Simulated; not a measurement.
# AsH2 (doublet): inputs that go wrong at distance As1–H3 = 2.836 Å

3 inputs are run for AsH2 (doublet) as typed; the log has to tell whether the result can be used and what must change.

Program: an electronic-structure code, Gaussian basis. Level of theory: the settings change from run to run. These are calculated values, not measurements.

17 further runs of the same task are left out: 13 that didn't finish, 4 set aside as unsound or not needed. Runs told in other sessions of the task aren't counted.

### 1 The geometry

The geometry derives from a PBE0/def2-TZVP stationary point (not a proven minimum). One bond is set to the value named and the two fragments are kept rigid. No spin-orbit coupling is included. The filled d shell of As may be among the frozen orbitals whatever the setting's name suggests.

3 atoms, charge 0, spin multiplicity 2.

Atoms are counted from 1 here; the program's logs count them from 0.

Bond lengths: As1–H2 1.526 Å.

### 2 Input 1

Input file in.yaml:

```yaml
crystal:
  periodic: [false, false, false]
  atoms:
    - {symbol: As, position_ang: [0.000000, -0.040161, -0.012207]}
    - {symbol: H, position_ang: [0.000000, 1.032444, -1.098102]}
    - {symbol: H, position_ang: [0.000000, 1.952790, 2.005475]}
basis:
  gaussian: {orbitals: STO-3G}
correlation: {method: fic_mrcisd_q, electrons: all, active_space: {window: {electrons: 3, orbitals: 3}}}
magnetization: {spin_polarized: true, initial_magnetization: 1}
```

Started as:

```sh
dft run in.yaml --threads 1 --pin off --events-out ev --progress --plain --max-ram 2393MiB
```

What it wrote:

```text
Error: invalid value for `correlation.active_space`: it starts from restricted Hartree–Fock orbitals; set hamiltonian.xc: hf without magnetization.spin_polarized
```

It took 0.03 s on 1 thread of Arm Neoverse V2, shared host.

What is wrong: The run was refused. An active space is asked on unrestricted orbitals. Fix: drop spin_polarized: true.

### 3 Input 2

Input file in.yaml:

```yaml
crystal:
  periodic: [false, false, false]
  atoms:
    - {symbol: As, position_ang: [0.000000, -0.040161, -0.012207]}
    - {symbol: H, position_ang: [0.000000, 1.032444, -1.098102]}
    - {symbol: H, position_ang: [0.000000, 1.952790, 2.005475]}
basis:
  gaussian: {orbitals: def2-mTZVP}
magnetization: {spin_polarized: false, initial_magnetization: 9}
correlation: {method: bccd, electrons: valence}
accuracy: high
```

Same command.

What it wrote, shortened:

```text
Functional definition: HF
  name "HF"
  cite "Fock, Z. Phys. 61, 126 (1930) doi:10.1007/BF01340294"
  parent pbe
[...]
643 factors; integrals over basis functions are off by at most 4.6e-9 eV
[...]
mean field -60748.31951265 eV, -2232.4595654000 hartree, gradient 7.8e-8 eV, S^2 24.750000; 34 other end points of the search recorded, 0 dependent functions left out
[...]
determinant -60748.31951265 eV, -2232.4595654000 hartree, with singles and doubles -60751.02056521 eV, -2232.5588272507 hartree
determinant -60748.24179941 eV, -2232.4567094911 hartree, with singles and doubles -60750.94465073 eV, -2232.5560374450 hartree
determinant -60748.23314695 eV, -2232.4563915190 hartree, with singles and doubles -60750.93613640 eV, -2232.5557245493 hartree
determinant -60748.06209418 eV, -2232.4501054458 hartree, with singles and doubles -60750.77417458 eV, -2232.5497725622 hartree
[...]
determinant -60748.24179941 eV, -2232.4567094911 hartree, with singles and doubles -60750.95112345 eV, -2232.5562753131 hartree
determinant -60748.23314695 eV, -2232.4563915190 hartree, with singles and doubles -60750.94292105 eV, -2232.5559738805 hartree
determinant -60748.06209418 eV, -2232.4501054458 hartree, with singles and doubles -60750.78089933 eV, -2232.5500196921 hartree
determinant -60748.06207080 eV, -2232.4501045865 hartree, with singles and doubles -60750.78082035 eV, -2232.5500167896 hartree
9 core orbitals not correlated: weight in the atoms' cores, before any rotation towards them, 1.000 or more for the frozen orbitals, at most 0.000 for the correlated occupied ones
reference -60748.31951265 eV, -2232.4595654000 hartree; 13, 4 occupied and 20, 29 virtual orbitals, 643 factors
second order -2.48761330 eV of doubles, -0.01961599 eV of singles
cycle   1  -2.70121635 eV  change    4.1e-3 eV  update   1.5e-3
[...]
cycle 212  -2.69984403 eV  change  -2.8e-10 eV  update   1.6e-9
Total energy: -60751.01935669 eV, -2232.5587828383 hartree
```

Wall time 55 s (1 thread of Arm Neoverse V2, shared host).

Diagnosis: The run converged, which proves nothing about the input. Far too many unpaired electrons are asked for. Its energy belongs to the state of multiplicity 10, not to the doublet that was meant. Cure: set initial_magnetization to that of the wanted state.

### 4 Input 3

Input file in.yaml:

```yaml
crystal:
  periodic: [false, false, false]
  atoms:
    - {symbol: As, position_ang: [0.000000, -0.040161, -0.012207]}
    - {symbol: H, position_ang: [0.000000, 1.032444, -1.098102]}
    - {symbol: H, position_ang: [0.000000, 1.952790, 2.005475]}
basis:
  gaussian: {orbitals: def2-TZVPP}
magnetization: {spin_polarized: false, initial_magnetization: 1}
correlation: {method: ccsdtq, electrons: all}
accuracy: high
```

Launched as before.

What it wrote:

```text
Functional definition: HF
  name "HF"
  cite "Fock, Z. Phys. 61, 126 (1930) doi:10.1007/BF01340294"
  parent pbe
  exchange = exact_x
  correlation = 0
1021 factors; integrals over basis functions are off by at most 4.6e-9 eV
mean field evaluation 1: about -60822.3195 eV, gradient 7.8e0 eV
mean field evaluation 2: about -60822.3190 eV, gradient 7.7e0 eV
mean field evaluation 4: about -60822.7014 eV, gradient 1.7e0 eV
mean field evaluation 8: about -60822.7123 eV, gradient 9.7e-2 eV
mean field evaluation 16: about -60822.7124 eV, gradient 6.4e-8 eV
mean field evaluation 32: about -60822.7416 eV, gradient 2.3e-6 eV
mean field evaluation 64: about -60822.5858 eV, gradient 3.3e-3 eV
mean field evaluation 96: about -60822.7413 eV, gradient 2.7e-1 eV
mean field evaluation 128: about -60822.5732 eV, gradient 1.3e0 eV
mean field evaluation 160: about -60822.7124 eV, gradient 3.4e-3 eV
mean field evaluation 192: about -60816.3772 eV, gradient 7.2e-4 eV
mean field evaluation 224: about -60816.7283 eV, gradient 1.7e1 eV
mean field evaluation 256: about -60822.7124 eV, gradient 6.4e-8 eV
mean field -60822.74160896 eV, -2235.1945269942 hartree, gradient 6.4e-8 eV, S^2 0.750000; 9 other end points of the search recorded, 0 dependent functions left out
mean field evaluation 288: about -60824.6803 eV, gradient 1.2e0 eV
mean field evaluation 320: about -60822.8332 eV, gradient 3.6e-1 eV
mean field evaluation 352: about -60824.2958 eV, gradient 7.6e-2 eV
mean field evaluation 384: about -60824.2674 eV, gradient 1.2e0 eV
mean field evaluation 416: about -60822.7124 eV, gradient 7.7e-4 eV
determinant -60822.74160896 eV, -2235.1945269942 hartree, with singles and doubles -60832.31629483 eV, -2235.5463902101 hartree
determinant -60822.71239196 eV, -2235.1934532892 hartree, with singles and doubles -60833.68659997 eV, -2235.5967479950 hartree
determinant -60822.58575389 eV, -2235.1887994262 hartree, with singles and doubles -60832.21178996 eV, -2235.5425497269 hartree
determinant -60822.74160896 eV, -2235.1945269942 hartree, with singles and doubles -60832.28250337 eV, -2235.5451483967 hartree
determinant -60822.71239196 eV, -2235.1934532892 hartree, with singles and doubles -60833.62417282 eV, -2235.5944538397 hartree
determinant -60822.71239196 eV, -2235.1934532892 hartree, with singles and doubles -60833.67071995 eV, -2235.5961644152 hartree
Error: SIGTERM received: run cancelled behind 429 evaluations of the mean field
```

Wall time 90 s (1 thread of Arm Neoverse V2, shared host).

Diagnosis: The run was cut at its time limit. The job is too large for the time given. Cure: a smaller basis or space, or a lower level; a longer limit helps only where the log shows it near its end.

### 5 Summary

```csv
input,level,ended,cause,time
1,"MRCISD+Q(3,3)/STO-3G",refused,an active space is asked on unrestricted orbitals,0.03 s
2,BCCD on ROHF/def2-mTZVP,converged,far too many unpaired electrons are asked for,55 s
3,CCSDTQ on ROHF/def2-TZVPP,cut at its time limit,the job is too large for the time given,90 s
```

1 refused, 1 converged, 1 cut at its time limit. The input that converges on a wrong geometry or spin is the dangerous one: no error points at it, so geometry and ⟨S²⟩ have to be checked.
